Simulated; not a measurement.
# CuF2 (P2_1/c): local probes and further properties, part 2 of 3

Aim: for CuF2 (P2_1/c) in the cell below, make these runs: field gradients and densities at the nuclei; the cell as listed in the source, atoms relaxed; band edges over the zone; levels beside the band edges.

DFT PBE, scalar-relativistic, plane waves, PAW. The steps go on from the part before. The runs add the D3(BJ) dispersion term to the functional named.

### 3 The cell as listed in the source

input.yaml reads:

```yaml
crystal:
  lattice:
    - [2.7868682953, 0.0, -4.5589330534]
    - [0.0, 4.54, 0.0]
    - [3.8531317047, 0.0, 4.5589330534]
  atoms:
    - { symbol: Cu, position: [0.0, 0.0, 0.0], spin: 0.69 }
    - { symbol: Cu, position: [-0.5, 0.5, 0.0], spin: -0.69 }
    - { symbol: F, position: [-0.1686713678, 0.2980255259, 0.1225206275] }
    - { symbol: F, position: [0.1686713678, 0.7980255259, 0.3774793725] }
    - { symbol: F, position: [-0.3313274318, 0.7019774302, 0.3774771439] }
    - { symbol: F, position: [-0.6686725682, 0.2019774302, 0.1225228561] }
    - { symbol: Cu, position: [0.5, 0.0, 0.5], spin: -0.69 }
    - { symbol: Cu, position: [0.0, 0.5, 0.5], spin: 0.69 }
    - { symbol: F, position: [0.3313274318, 0.2980225698, 0.6225228561] }
    - { symbol: F, position: [0.6686725682, 0.7980225698, 0.8774771439] }
    - { symbol: F, position: [0.1686713678, 0.7019744741, 0.8774793725] }
    - { symbol: F, position: [-0.1686713678, 0.2019744741, 0.6225206275] }
basis:
  ecutwfc: 420
  ecutrho_ratio: 4
kpoints:
  mp_grid: { grid: [6, 6, 6] }
hamiltonian:
  xc: pbe
  dispersion: d3bj
scf:
  occupations: { method: gaussian, width: 0.05 }
output:
  forces: true
  stress: true
  eigenvalues: true
  populations: true
  efg: { contact_densities: true, quadrupole_moments_barn: { Cu: -0.22 } }
magnetization:
  spin_polarized: true
relax:
  f_tol: 0.01
  max_steps: 40
```

Command:

```console
$ dft run input.yaml --threads 4 --pin off --max-ram 10240MiB --backend cpu --events-out ev --progress --plain --runs-dir out
```

What it wrote:

```text
Warning: output.stress: scf.convergence.dr2_threshold = 1e-7 eV (the SCF's general default) is looser than the 1.2e-9 eV advised for a printed stress (1e-10 eV for each atom of the cell: 12). What an SCF threshold leaves in a stress goes as its square root, and in the free energy as the threshold itself, and one threshold admits the most on a small cell: of the crystals measured, under no hybrid functional and no lock of the moments, on runs that ended without the residual-converged pass, on stresses that held no estimate of that error, the worst erred by over 100 MPa in a component at 1e-7 eV an atom and by under 5 at 1e-10. Every solve of this run answers to scf.convergence.dr2_threshold, and the tensor of one is reported: a single SCF on the reported geometry and on this run's grids (its basis.xc_grid and basis.ecutrho_ratio typed), with scf.convergence.dr2_threshold at 1.2e-9 eV or tighter, prints it and tightens no other solve. Else set scf.convergence.dr2_threshold to 1.2e-9 eV or tighter. The threshold is an SCF's pass mark: one that does not reach it within its budget of iterations ends unconverged, or closes short of it on a stop that the run arms, and scf.convergence.dr2_threshold's page says what that costs each kind of run
Warning: RAYON_NUM_THREADS=4 ignored (pool sized by the plan → 4); use --threads N
Engine: dft, x86_64-unknown-linux-gnu
Pseudopotentials: kind: paw
Pseudopotential: Cu, paw, valence charge 19, recommended cutoff 420 eV (normal), Cu.paw
Pseudopotential: F, paw, valence charge 7, recommended cutoff 420 eV (normal), F.paw
Functional definition: PBE
  parameter kappa = 0.804
  parameter beta = 0.06672455060314922
  exchange = pbe_x(kappa = kappa, mu = beta*pi^2/3)
  correlation = pbe_c(beta = beta)
Crystal: 12 atoms, lattice volume = 137.432 Å³
Basis set: ecut = 420 eV, 2697 PW (Γ), exchange–correlation on 72×64×80 points (8 copies of the dense FFT grid, shifted against one another)
Bands: 81, of which v1, the nominal top of the filled ones, is band 66 counted from 1 (65 counted from 0)
Symmetry: 4 space group operations
Space group: P21/c (ITA 14), of the structure as read, at distance tolerance 5.2e-5 Å
Magnetic group: BNS 14.80 (UNI 87), of the structure as read, at distance tolerance 5.2e-5 Å
k-points: 80 of 216
Non-local potential: Cu, projectors of the file, l = 0: 3, l = 1: 2, l = 2: 3, l = 3: 1
Non-local potential: F, projectors of the file, l = 0: 2, l = 1: 2, l = 2: 1
PAW form: soft (Blöchl's): semilocal exchange-correlation on the pseudo side does not see the compensation charge
PAW one-centre angular grid: Cu, 590 points (default); XC on 64 Gauss nodes
PAW one-centre angular grid: F, 110 points (default); XC on 64 Gauss nodes
Initial density: superposition of atomic densities (chi_scale 0.1, normalization cell, long waves kept (reshape's long-wave potential 0.01 eV rms))
Starting moments: Σ|m| = 2.76 μB on 4 of 12 sites
Starting magnetic order: antiferromagnet; a translation exchanges its spin sublattices: spin-degenerate at every k-point
Initial wavefunctions: pseudopotential atomic-orbital guess
Functional: x = pbe(κ = 0.804, μ = 0.2195149727645171), c = pbe(β = 0.06672455060314922)
WARN: the translation (0.5, 0, 0.5) carries every atom to within crystal.symmetry.tolerance of an atom of its element with the starting moment reversed, but both spin channels are solved: site 3 translated lies 3.89e-6 (fractional; 2.13e-5 Å) from site 9 (counted from 0 in this solve's list of atoms, which can differ from the deck's where the deck declares a space group, asks for a supercell or sets defects), and one channel is solved only where every such distance is under 5.68e-14 (fractional). A two-channel solve makes about twice the Hamiltonian applications of a one-channel solve. Where the deck types every atom, coordinates typed digit for digit as the partner's plus the translation, between 0 and 1 (0.2553 and 0.7553), lie under that distance; relaxed ones, or ones converted from Cartesian, may not. crystal.symmetry.spin_inversion_symmetry: false solves both channels without this notice (see the input reference for what else it changes)
SCF iter   1: F=—  HF=-32979.230919 eV  |F-HF|=—  |Δ(HF+E_count)|=         —  Δρ=1.42e-1 (↑1.42e-1 ↓1.42e-1)  dr2=6.99e1  dr2_m=3.57e0  M=0.000 μB ∫|m|=0.502 μB  β_m=0.30  ethr=3.10e-3  ⟨swp⟩=5.5  Hψ=45972  notcnv=0  defer=243
preconditioner: auto → Kerker (q_TF=auto, 2.710 Å⁻¹)  [metal: Δε(μ)=0.003 eV  Ē_g=16.070 eV  σ=0.050 eV  W_gap=0.03  n_scr=42 (ndim 8)  ℏωp=31.7 eV  f_vac=0.124  D(μ)=10.03/eV (n_scr^D=110)]
spin=Collinear: Kerker preconditioning applied to the charge; magnetization (m = ρ↑ − ρ↓) channel mixes plain (no charge-response kernel on spin).
SCF iter   2: F=—  HF=-32965.152603 eV  |F-HF|=—  |Δ(HF+E_count)|=    1.41e1  Δρ=3.80e-2 (↑3.80e-2 ↓3.80e-2)  dr2=4.10e0  dr2_m=4.57e-1  M=0.000 μB ∫|m|=1.454 μB  β_m=0.30  ethr=3.10e-3  ⟨swp⟩=3.1  Hψ=27916  notcnv=0  defer=1210
SCF iter   3: F=—  HF=-32964.240318 eV  |F-HF|=—  |Δ(HF+E_count)|=   9.12e-1  Δρ=2.24e-2 (↑2.24e-2 ↓2.24e-2)  dr2=1.34e0  dr2_m=1.18e-1  M=0.000 μB ∫|m|=1.810 μB  β_m=1.00  ethr=3.10e-3  ⟨swp⟩=2.5  Hψ=20460  notcnv=0  defer=1342
SCF iter   4: F=—  HF=-32964.740284 eV  |F-HF|=—  |Δ(HF+E_count)|=   5.00e-1  Δρ=1.92e-2 (↑1.92e-2 ↓1.92e-2)  dr2=4.69e-1  dr2_m=2.46e-1  M=0.000 μB ∫|m|=2.425 μB  β_m=1.00  ethr=1.02e-3  ⟨swp⟩=3.0  Hψ=25158  notcnv=0  defer=1344
SCF iter   5: F=—  HF=-32964.956270 eV  |F-HF|=—  |Δ(HF+E_count)|=   2.16e-1  Δρ=1.19e-2 (↑1.19e-2 ↓1.19e-2)  dr2=3.06e-1  dr2_m=4.72e-2  M=-0.000 μB ∫|m|=2.705 μB  β_m=1.00  ethr=3.55e-4  ⟨swp⟩=2.6  Hψ=23975  notcnv=0  defer=1352
SCF iter   6: F=—  HF=-32964.996806 eV  |F-HF|=—  |Δ(HF+E_count)|=   4.05e-2  Δρ=4.58e-3 (↑4.53e-3 ↓4.58e-3)  dr2=4.63e-2  dr2_m=7.53e-3  M=0.000 μB ∫|m|=2.832 μB  β_m=0.30  ethr=2.32e-4  ⟨swp⟩=2.0  Hψ=14748  notcnv=0  defer=1352
Mixer restart at iter 6: flushing history
spin-set hold released at iteration 6 (site moments contracting): the magnetisation degrees of freedom join the quasi-Newton model from the next iteration; the mixer history was flushed
SCF iter   7: F=—  HF=-32965.079559 eV  |F-HF|=—  |Δ(HF+E_count)|=   8.28e-2  Δρ=5.43e-3 (↑5.43e-3 ↓5.39e-3)  dr2=4.42e-2  dr2_m=2.01e-2  M=-0.000 μB ∫|m|=2.932 μB  β_m=0.49  ethr=3.51e-5  ⟨swp⟩=2.0  Hψ=11976  notcnv=0  defer=1352
SCF iter   8: F=—  HF=-32965.202652 eV  |F-HF|=—  |Δ(HF+E_count)|=   1.23e-1  Δρ=3.50e-3 (↑3.29e-3 ↓3.50e-3)  dr2=2.36e-2  dr2_m=2.71e-3  M=0.000 μB ∫|m|=3.126 μB  β_m=0.54  ethr=3.35e-5  ⟨swp⟩=2.0  Hψ=22968  notcnv=0  defer=1352
SCF iter   9: F=—  HF=-32965.195918 eV  |F-HF|=—  |Δ(HF+E_count)|=   6.73e-3  Δρ=1.98e-3 (↑1.98e-3 ↓1.20e-3)  dr2=2.95e-3  dr2_m=2.49e-3  M=0.000 μB ∫|m|=3.213 μB  β_m=0.57  ethr=1.79e-5  ⟨swp⟩=2.1  Hψ=26482  notcnv=0  defer=1496
SCF iter  10: F=—  HF=-32965.196424 eV  |F-HF|=—  |Δ(HF+E_count)|=   5.06e-4  Δρ=1.22e-3 (↑3.17e-4 ↓1.22e-3)  dr2=1.17e-3  dr2_m=6.34e-4  M=0.000 μB ∫|m|=3.196 μB  β_m=0.52  ethr=2.24e-6  ⟨swp⟩=2.0  Hψ=21457  notcnv=0  defer=1496
SCF iter  11: F=—  HF=-32965.196321 eV  |F-HF|=—  |Δ(HF+E_count)|=   1.03e-4  Δρ=4.85e-4 (↑4.85e-4 ↓3.01e-4)  dr2=2.46e-4  dr2_m=1.45e-4  M=0.000 μB ∫|m|=3.192 μB  β_m=0.65  ethr=8.85e-7  ⟨swp⟩=2.0  Hψ=21453  notcnv=0  defer=1496
SCF iter  12: F=—  HF=-32965.196529 eV  |F-HF|=—  |Δ(HF+E_count)|=   2.09e-4  Δρ=8.40e-5 (↑8.40e-5 ↓8.29e-5)  dr2=5.35e-5  dr2_m=1.75e-6  M=0.000 μB ∫|m|=3.199 μB  β_m=0.75  ethr=1.87e-7  ⟨swp⟩=2.0  Hψ=16982  notcnv=0  defer=1496
SCF iter  13: F=—  HF=-32965.196550 eV  |F-HF|=—  |Δ(HF+E_count)|=   2.11e-5  Δρ=4.78e-5 (↑4.74e-5 ↓4.78e-5)  dr2=1.56e-5  dr2_m=1.44e-7  M=0.000 μB ∫|m|=3.200 μB  β_m=0.87  ethr=4.05e-8  ⟨swp⟩=2.0  Hψ=17185  notcnv=0  defer=1496
SCF iter  14: F=—  HF=-32965.196561 eV  |F-HF|=—  |Δ(HF+E_count)|=   1.03e-5  Δρ=3.01e-5 (↑3.01e-5 ↓2.95e-5)  dr2=4.29e-6  dr2_m=1.68e-7  M=0.000 μB ∫|m|=3.201 μB  β_m=0.88  ethr=1.18e-8  ⟨swp⟩=2.0  Hψ=18039  notcnv=0  defer=1496
SCF iter  15: F=-32965.196562 eV  HF=-32965.196562 eV  |F-HF|=1.92e-7  |Δ(HF+E_count)|=   1.05e-6  Δρ=1.50e-5 (↑1.50e-5 ↓1.50e-5)  dr2=3.91e-7  dr2_m=1.54e-7  M=0.000 μB ∫|m|=3.200 μB  ethr=1.89e-9  ⟨swp⟩=9.6  Hψ=53290  notcnv=0
SCF 1 converged in 15 iterations: F = -32965.196562 eV  dr2 = 3.91e-7
relax step   1: F+E_penalty+E_count = -32965.19656198 eV  Δ(F+E_penalty+E_count) = +0.000e0 eV  max|allowed force component| = 8.443e-2 eV/Å  Δτ_max = 0.0000 Å  (15 SCF iters, dr2 threshold 2.50e-6 eV, accepted)
[... 15 lines left out ...]
relax step   2: F+E_penalty+E_count = -32965.20081877 eV  Δ(F+E_penalty+E_count) = -4.257e-3 eV  max|allowed force component| = 6.636e-2 eV/Å  Δτ_max = 0.0057 Å  (6 SCF iters, dr2 threshold 4.45e-7 eV, accepted)
[... 12 lines left out ...]
relax step   3: F+E_penalty+E_count = -32965.20706017 eV  Δ(F+E_penalty+E_count) = -6.241e-3 eV  max|allowed force component| = 5.709e-3 eV/Å  Δτ_max = 0.0200 Å  (8 SCF iters, dr2 threshold 2.75e-7 eV, accepted)
[... 6 lines left out ...]
relax step   4: F+E_penalty+E_count = -32965.20706017 eV  Δ(F+E_penalty+E_count) = -1.972e-9 eV  max|allowed force component| = 5.706e-3 eV/Å  Δτ_max = 0.0000 Å  (2 SCF iters, accepted)
SCF converged after 2 iterations
Magnetization: -0.0000 μB (66.0000 up, 66.0000 down)
Absolute magnetization: 3.2014 μB (∫|ρ↑−ρ↓|, with the PAW one-centre terms)
Spin contamination: 1.6404 ħ² per cell (⟨S²⟩ above its minimum at these occupations)
Per-site moments (μB) at R_I (Å): [(0.6243814222277615, 0.7859080097901754), (-0.6243397695772177, 0.7858145514441813), (0.0012057975442667222, 0.7859080097901754), (0.0012057975442670333, 0.785908009790175), (-0.0012171436160109677, 0.7858145514441813), (-0.0012171436160109354, 0.7858145514441813), (-0.6243397695772174, 0.7858145514441813), (0.624381422227761, 0.785908009790175), (-0.00121714361601105, 0.7858145514441816), (-0.001217143616010829, 0.7858145514441813), (0.0012057975442668185, 0.7859080097901755), (0.001205797544266773, 0.7859080097901754)]
Free energy (F): -32965.207060 eV
Harris-Foulkes:  -32965.207060 eV  (|F-HF|=5.13e-9)
Internal energy: -32965.207060 eV  (E = F + TS)
E sigma→0 (E₀):  -32965.207060 eV
Fermi energy:    6.470112 eV
--- Per-component energies (eV) ---
  E_band       = -2369.874623
  E_kinetic    = 2828.487705
  E_local      = -25251.937138  (includes V_loc(G=0)·N_el)
  E_nonlocal   = 2158.670246
  E_hartree    = 10743.618438
  E_xc         = -985.158516
  E_vxc        = -1265.106780  (∫ρ·V_xc dr)
  E_paw        = -8253.290588  (= ΣΔE_a)
  E_vpaw       = -2327.243959  (= ΣTr[D̂ρ^β])
  E_aug_tail   = 0.017636  (compensation charges beyond the density's cutoff)
  E_ewald      = -14203.853884
  E_disp       = -1.760958  (pairwise vdW)
  E_smearing   = -0.000000  (= −TS)
  E_closure    = 0.000000  (closes the sum)
  Σ components = -32965.207060   (vs F -32965.207060, Δ=0.00e0)
--- Forces (eV/Å), atoms counted from 1 ---
  atom   1  Cu     0.00000000     0.00000000     0.00000000
  atom   2  Cu    -0.00000000     0.00000000     0.00000000
  atom   3  F     -0.00250193     0.00350716     0.00307399
  atom   4  F      0.00250193     0.00350716    -0.00307399
  atom   5  F      0.00448537    -0.00570569    -0.00559453
  atom   6  F     -0.00448537    -0.00570569     0.00559453
  atom   7  Cu     0.00000000     0.00000000     0.00000000
  atom   8  Cu     0.00000000     0.00000000     0.00000000
  atom   9  F     -0.00448537     0.00570569     0.00559453
  atom  10  F      0.00448537     0.00570569    -0.00559453
  atom  11  F      0.00250193    -0.00350716    -0.00307399
  atom  12  F     -0.00250193    -0.00350716     0.00307399
  max |Σ_I F_I| component: 1.73e-18 eV/Å
--- Stress (GPa, compression-positive) ---
        2.950161      -0.000000       0.354493
       -0.000000       3.188720      -0.000000
        0.354576      -0.000000       3.046977
  P = ⅓ Tr σ = 3.0620 GPa (30.620 kbar)
--- PAW observables at the nuclei: V_zz in 10²¹ V/m², potentials from the cell's mean, atoms counted from 1 ---
  atom   1  Cu V_zz =   -16.886226   η = 0.0631   by run symmetry: allowed   C_q = +89.8276 MHz
            electrostatic potential = -3752.033084 V   contact ρ = 147540.488868 e/Å³   contact ρ_s (e/Å³): all electrons -1.629862, valence +0.441357
  atom   2  Cu V_zz =   -16.883457   η = 0.0629   by run symmetry: allowed   C_q = +89.8128 MHz
            electrostatic potential = -3752.033042 V   contact ρ = 147540.503511 e/Å³   contact ρ_s (e/Å³): all electrons +1.629816, valence -0.441383
  atom   3  F  V_zz =   +12.694259   η = 0.8231   by run symmetry: allowed
            electrostatic potential = -737.218681 V   contact ρ = 3127.847366 e/Å³   contact ρ_s (e/Å³): all electrons -0.057334, valence -0.057236
  atom   4  F  V_zz =   +12.694259   η = 0.8231   by run symmetry: allowed
            electrostatic potential = -737.218681 V   contact ρ = 3127.847366 e/Å³   contact ρ_s (e/Å³): all electrons -0.057334, valence -0.057236
  atom   5  F  V_zz =   +12.694833   η = 0.8229   by run symmetry: allowed
            electrostatic potential = -737.218994 V   contact ρ = 3127.847512 e/Å³   contact ρ_s (e/Å³): all electrons +0.056738, valence +0.056590
  atom   6  F  V_zz =   +12.694833   η = 0.8229   by run symmetry: allowed
            electrostatic potential = -737.218994 V   contact ρ = 3127.847512 e/Å³   contact ρ_s (e/Å³): all electrons +0.056738, valence +0.056590
  atom   7  Cu V_zz =   -16.883457   η = 0.0629   by run symmetry: allowed   C_q = +89.8128 MHz
            electrostatic potential = -3752.033042 V   contact ρ = 147540.503511 e/Å³   contact ρ_s (e/Å³): all electrons +1.629816, valence -0.441383
  atom   8  Cu V_zz =   -16.886226   η = 0.0631   by run symmetry: allowed   C_q = +89.8276 MHz
            electrostatic potential = -3752.033084 V   contact ρ = 147540.488868 e/Å³   contact ρ_s (e/Å³): all electrons -1.629862, valence +0.441357
  atom   9  F  V_zz =   +12.694833   η = 0.8229   by run symmetry: allowed
            electrostatic potential = -737.218994 V   contact ρ = 3127.847512 e/Å³   contact ρ_s (e/Å³): all electrons +0.056738, valence +0.056590
  atom  10  F  V_zz =   +12.694833   η = 0.8229   by run symmetry: allowed
            electrostatic potential = -737.218994 V   contact ρ = 3127.847512 e/Å³   contact ρ_s (e/Å³): all electrons +0.056738, valence +0.056590
  atom  11  F  V_zz =   +12.694259   η = 0.8231   by run symmetry: allowed
            electrostatic potential = -737.218681 V   contact ρ = 3127.847366 e/Å³   contact ρ_s (e/Å³): all electrons -0.057334, valence -0.057236
  atom  12  F  V_zz =   +12.694259   η = 0.8231   by run symmetry: allowed
            electrostatic potential = -737.218681 V   contact ρ = 3127.847366 e/Å³   contact ρ_s (e/Å³): all electrons -0.057334, valence -0.057236
--- Band table (eV; the first three rows and the last of 160) ---
  k-point 0 ↑: bands = ["-106.1552", "-106.1552", "-105.3101", "-105.3101", "-63.9911", "-63.9911", "-63.9041", "-63.9040", "-62.8925", "-62.8925", "-62.8599", "-62.8599", "-62.6517", "-62.6515", "-62.3429", "-62.3427", "-17.0639", "-16.5534", "-16.4337", "-16.4210", "-16.2870", "-16.2753", "-16.2125", "-16.2061", "-1.0515", "-0.4163", "-0.0513", "0.2832", "0.5826", "0.6837", "0.7172", "0.7373", "0.9999", "1.1083", "1.3395", "1.3956", "1.4303", "1.4963", "1.9813", "2.0218", "2.0544", "2.8837", "2.9649", "3.0497", "3.1985", "3.3088", "3.3147", "3.5281", "4.0912", "4.0963", "4.3326", "4.3957", "4.3980", "4.5011", "4.6105", "4.7201", "4.8345", "4.9701", "5.0924", "5.1389", "5.1644", "5.2294", "5.3998", "5.9970", "6.1045", "6.2353", "7.2264", "7.2682", "9.6091", "14.3005", "15.0200", "15.1409", "15.2729", "15.5594", "15.9838", "16.0453", "18.5347", "19.1763", "19.7972", "19.8904", "20.0655"]
[... 3 lines left out ...]
--- Relaxed structure (4 steps of the walk, 4 accepted, 0 SCFs on fresh bases) ---
  F+E_penalty+E_count = -32965.20706017 eV   max|allowed force component| = 5.706e-3 eV/Å
  atoms:
    - { symbol: Cu, position: [1.4256109522465128e-20, -7.960368373608695e-21, 4.596534674342465e-20] }
    - { symbol: Cu, position: [-0.5, 0.5, -2.7755575615628914e-17] }
    - { symbol: F, position: [-0.16644817844334597, 0.2987837760415387, 0.12695863432151186] }
    - { symbol: F, position: [0.16644817844334606, 0.7987837760415387, 0.37304136567848817] }
    - { symbol: F, position: [-0.3335928004378203, 0.7012526785764321, 0.3730349361493289] }
    - { symbol: F, position: [-0.6664071995621795, 0.20125267857643203, 0.12696506385067108] }
    - { symbol: Cu, position: [0.5000000000000001, -7.960368373608695e-21, 0.5000000000000001] }
    - { symbol: Cu, position: [5.551115123125783e-17, 0.5, 0.5] }
    - { symbol: F, position: [0.33359280043782047, 0.298747321423568, 0.6269650638506712] }
    - { symbol: F, position: [0.6664071995621796, 0.7987473214235679, 0.8730349361493289] }
    - { symbol: F, position: [0.16644817844334608, 0.7012162239584612, 0.8730413656784881] }
    - { symbol: F, position: [-0.16644817844334592, 0.20121622395846123, 0.6269586343215119] }
--- Löwdin populations: 12 sites ---
  site symbol       q [e]    m [muB]
     0     Cu     17.6858     0.5913
     1     Cu     17.6856    -0.5913
     2      F      7.5925     0.0028
     3      F      7.5925     0.0028
     4      F      7.5925    -0.0028
     5      F      7.5925    -0.0028
     6     Cu     17.6856    -0.5913
     7     Cu     17.6858     0.5913
     8      F      7.5925    -0.0028
     9      F      7.5925    -0.0028
    10      F      7.5925     0.0028
    11      F      7.5925     0.0028
  spilling = 0.003918 (of n_electrons = 132.000000)
```

Run time: 2.8 min. Hardware: 4 threads of Intel Xeon Platinum 8259CL at 2.50GHz (Skylake/Cascade Lake), shared host; peak memory 1.5 GiB.

Relaxation path:

| step | energy from step 1 (meV/atom) | largest force component (eV/Å) |
| --- | --- | --- |
| 1 | 0.0 | 0.084 |
| 2 | -0.4 | 0.066 |
| 3 | -0.9 | 0.006 |
| 4 | -0.9 | 0.006 |

Step 1 is the start. The run keeps the 4 symmetry operations that it found, so it can't reach a distortion that breaks them.

In short: volume 11.453 Å³/atom, pressure 3.06 GPa, mesh gap 0.48 eV, moments in the atoms' spheres Cu 0.62, -0.62 μB.

| site | Vzz (10²¹ V/m²) | η | isotope | CQ (MHz) |
| --- | --- | --- | --- | --- |
| Cu1 | -16.886 | 0.06 | 63Cu | 89.83 |
| Cu2 | -16.883 | 0.06 | 63Cu | 89.81 |
| F3 | 12.694 | 0.82 | - | - |
| F4 | 12.694 | 0.82 | - | - |
| F5 | 12.695 | 0.82 | - | - |
| F6 | 12.695 | 0.82 | - | - |
| Cu7 | -16.883 | 0.06 | 63Cu | 89.81 |
| Cu8 | -16.886 | 0.06 | 63Cu | 89.83 |
| F9 | 12.695 | 0.82 | - | - |
| F10 | 12.695 | 0.82 | - | - |
| F11 | 12.694 | 0.82 | - | - |
| F12 | 12.694 | 0.82 | - | - |

[end of part 2 of 3]
